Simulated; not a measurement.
**Molecular dynamics of Ca4Mg3C8O24, charge -2**

Input file:

```yaml
accuracy: low
crystal:
  lattice:
    - [-4.8228, -2.784445, 5.409]
    - [4.8228, -2.784445, 5.409]
    - [0.0, 5.56889, 5.409]
  atoms:
    - { symbol: Ca, position: [0.0, 0.0, 0.0] }
    - { symbol: Mg, position: [0.5, 0.5, 0.5] }
    - { symbol: C, position: [0.24327, 0.24327, 0.24327] }
    - { symbol: C, position: [0.75673, 0.75673, 0.75673] }
    - { symbol: O, position: [0.622, 0.3853, 0.7256] }
    - { symbol: O, position: [0.7256, 0.622, 0.3853] }
    - { symbol: O, position: [0.3853, 0.7256, 0.622] }
    - { symbol: O, position: [0.378, 0.6147, 0.2744] }
    - { symbol: O, position: [0.2744, 0.378, 0.6147] }
    - { symbol: O, position: [0.6147, 0.2744, 0.378] }
    - { symbol: Ca, position: [0.5, 0.5, 0.0] }
    - { symbol: C, position: [0.74327, 0.74327, 0.24327] }
    - { symbol: C, position: [0.25673, 0.25673, 0.75673] }
    - { symbol: O, position: [0.122, 0.8853, 0.7256] }
    - { symbol: O, position: [0.2256, 0.122, 0.3853] }
    - { symbol: O, position: [0.8853, 0.2256, 0.622] }
    - { symbol: O, position: [0.878, 0.1147, 0.2744] }
    - { symbol: O, position: [0.7744, 0.878, 0.6147] }
    - { symbol: O, position: [0.1147, 0.7744, 0.378] }
    - { symbol: Ca, position: [0.5, 0.0, 0.5] }
    - { symbol: Mg, position: [0.0, 0.5, 0.0] }
    - { symbol: C, position: [0.74327, 0.24327, 0.74327] }
    - { symbol: C, position: [0.25673, 0.75673, 0.25673] }
    - { symbol: O, position: [0.122, 0.3853, 0.2256] }
    - { symbol: O, position: [0.2256, 0.622, 0.8853] }
    - { symbol: O, position: [0.8853, 0.7256, 0.122] }
    - { symbol: O, position: [0.878, 0.6147, 0.7744] }
    - { symbol: O, position: [0.7744, 0.378, 0.1147] }
    - { symbol: O, position: [0.1147, 0.2744, 0.878] }
    - { symbol: Ca, position: [0.0, 0.5, 0.5] }
    - { symbol: Mg, position: [0.5, 0.0, 0.0] }
    - { symbol: C, position: [0.24327, 0.74327, 0.74327] }
    - { symbol: C, position: [0.75673, 0.25673, 0.25673] }
    - { symbol: O, position: [0.622, 0.8853, 0.2256] }
    - { symbol: O, position: [0.7256, 0.122, 0.8853] }
    - { symbol: O, position: [0.3853, 0.2256, 0.122] }
    - { symbol: O, position: [0.378, 0.1147, 0.7744] }
    - { symbol: O, position: [0.2744, 0.878, 0.1147] }
    - { symbol: O, position: [0.6147, 0.7744, 0.878] }
total_charge: -2
basis:
  ecutwfc: 420.0
kpoints:
  mp_grid: { grid: [1, 1, 1] }
hamiltonian:
  xc: pbe
scf:
  occupations: { method: fermi_dirac, width: 0.05 }
  lower_state_search: "off"
md:
  timestep: 1
  n_steps: 400
  ensemble: nvt_nose_hoover
  temperature: 1500.0
  initial_velocities: maxwell_boltzmann
  seed: 739682
  nose_hoover: { tau: 50.0, chain_length: 1 }
```

Command:

```bash
$ dft run input.yaml --threads 1 --pin off --max-ram 3072MiB --backend cpu --events-out ev --progress --plain --runs-dir out
```

It starts from an unrelaxed structure (largest force component 2.93 eV/Å).

Output, in part (step lines):

```
md step     0: t =     0.00 fs  T =  1500.0 K  F+E_penalty+E_count = -28672.72749491 eV  E_kin = 7.367820 eV  conserved = -28665.35967497 eV  (10 SCF iters)
md step     1: t =     1.00 fs  T =  1476.3 K  F+E_penalty+E_count = -28672.60899414 eV  E_kin = 7.251233 eV  conserved = -28665.35777221 eV  (9 SCF iters)
md step     2: t =     2.00 fs  T =  1423.5 K  F+E_penalty+E_count = -28672.34613691 eV  E_kin = 6.992221 eV  conserved = -28665.35404179 eV  (9 SCF iters)
md step     3: t =     3.00 fs  T =  1353.1 K  F+E_penalty+E_count = -28671.99545380 eV  E_kin = 6.646328 eV  conserved = -28665.34964528 eV  (9 SCF iters)
md step     4: t =     4.00 fs  T =  1278.3 K  F+E_penalty+E_count = -28671.62350091 eV  E_kin = 6.278969 eV  conserved = -28665.34593072 eV  (9 SCF iters)
md step     5: t =     5.00 fs  T =  1210.4 K  F+E_penalty+E_count = -28671.28645992 eV  E_kin = 5.945528 eV  conserved = -28665.34388121 eV  (5 SCF iters)
md step     6: t =     6.00 fs  T =  1155.7 K  F+E_penalty+E_count = -28671.01518388 eV  E_kin = 5.676743 eV  conserved = -28665.34375562 eV  (4 SCF iters)
md step     7: t =     7.00 fs  T =  1114.6 K  F+E_penalty+E_count = -28670.81108466 eV  E_kin = 5.474634 eV  conserved = -28665.34505475 eV  (4 SCF iters)
[... lines left out ...]
```

The steps, from the saved trajectory:

```
time (fs)  T (K)  potential energy less start (eV)  conserved less start (meV/atom)
      0.0   1500                             0.000                             0.00
     13.0    938                             2.826                             0.36
     26.0    868                             3.402                             0.12
     39.0    971                             3.357                             0.20
     52.0   1080                             3.704                             0.48
     65.0   1176                             4.415                             0.49
     78.0   1050                             6.351                             0.54
     91.0   1352                             6.397                             0.69
    104.0   1804                             6.556                             0.79
    117.0   2097                             7.365                             0.79
    130.0   2091                             9.760                             1.28
    143.0   2244                            10.622                             1.39
    156.0   2052                            12.456                             1.36
    169.0   2243                            11.664                             1.16
    182.0   2358                            10.604                             0.94
    195.0   1879                            11.748                             1.57
    208.0   1474                            12.232                             1.37
    221.0   1526                            10.564                             1.01
    234.0   1440                             9.523                             0.89
    247.0   1629                             7.353                             0.44
    260.0   1296                             7.729                             0.70
    273.0   1270                             6.801                             0.67
    286.0   1271                             5.860                             0.33
    299.0   1118                             5.935                             0.47
    312.0   1350                             4.302                             0.36
    325.0   1113                             5.093                             0.51
    338.0    956                             5.713                             0.50
    351.0   1057                             5.298                             0.37
    364.0    954                             6.108                             0.47
    377.0   1300                             5.022                             0.56
    390.0   1507                             4.845                             0.57
```

All steps were run. The conserved energy stayed within 1.6 meV per atom of its start (net change 0.65 meV per atom), so the integration is sound. The mean temperature of the second half is 14 % below the set value. A run of 0.4 ps of so small a system gives no equilibrium averages. Limits of this set-up: coarse k mesh, low accuracy level, charged cell in a uniform background, uncorrected.

Mean squared displacements from the first frame to the last, about the centre of mass: Ca 0.12 Å², Mg 0.08 Å², C 0.11 Å², O 0.51 Å².

Last frame:

```xyz
39
Lattice="-4.8228 -2.7844 5.4090 4.8228 -2.7844 5.4090 0.0000 5.5689 5.4090" Properties=species:S:1:pos:R:3
Ca 0.442 -0.140 0.174
Mg 0.245 -0.168 8.082
C -0.381 0.279 3.936
C -0.144 0.153 12.049
O -1.644 0.141 9.096
O 0.421 -1.833 9.356
O 1.517 0.685 9.338
O 1.430 -1.298 7.091
O 0.552 1.566 6.848
O -1.053 -0.669 6.609
Ca -0.169 -2.431 5.490
C -0.076 -3.070 9.375
C 0.000 2.708 6.850
O 3.492 1.565 9.941
O -0.597 1.503 4.135
O -3.387 0.968 10.188
O -3.436 -0.577 6.706
O 0.333 -0.993 11.491
O 3.420 -0.633 6.276
Ca -2.353 1.385 5.458
Mg 2.182 -1.482 2.896
C -2.397 1.120 9.457
C 2.680 -1.509 6.743
O 0.785 -0.245 4.009
O 1.710 2.877 9.524
O -1.434 -3.078 9.009
O -1.468 0.507 12.097
O -2.370 -2.535 6.702
O 0.635 3.844 6.974
Ca 2.483 1.204 5.192
Mg -2.333 -1.586 2.573
C 2.296 1.688 9.737
C -2.303 -1.326 6.777
O 0.741 -4.060 9.575
O -1.855 2.353 9.129
O -1.403 -0.586 4.214
O -1.288 2.777 6.681
O 3.228 -2.659 6.997
O 0.767 0.987 12.463
```

Run time: 8.1 min on 1 thread of AMD EPYC 9R45 96-Core Processor (Zen 5), with other jobs on the host, peak memory 0.63 GiB.
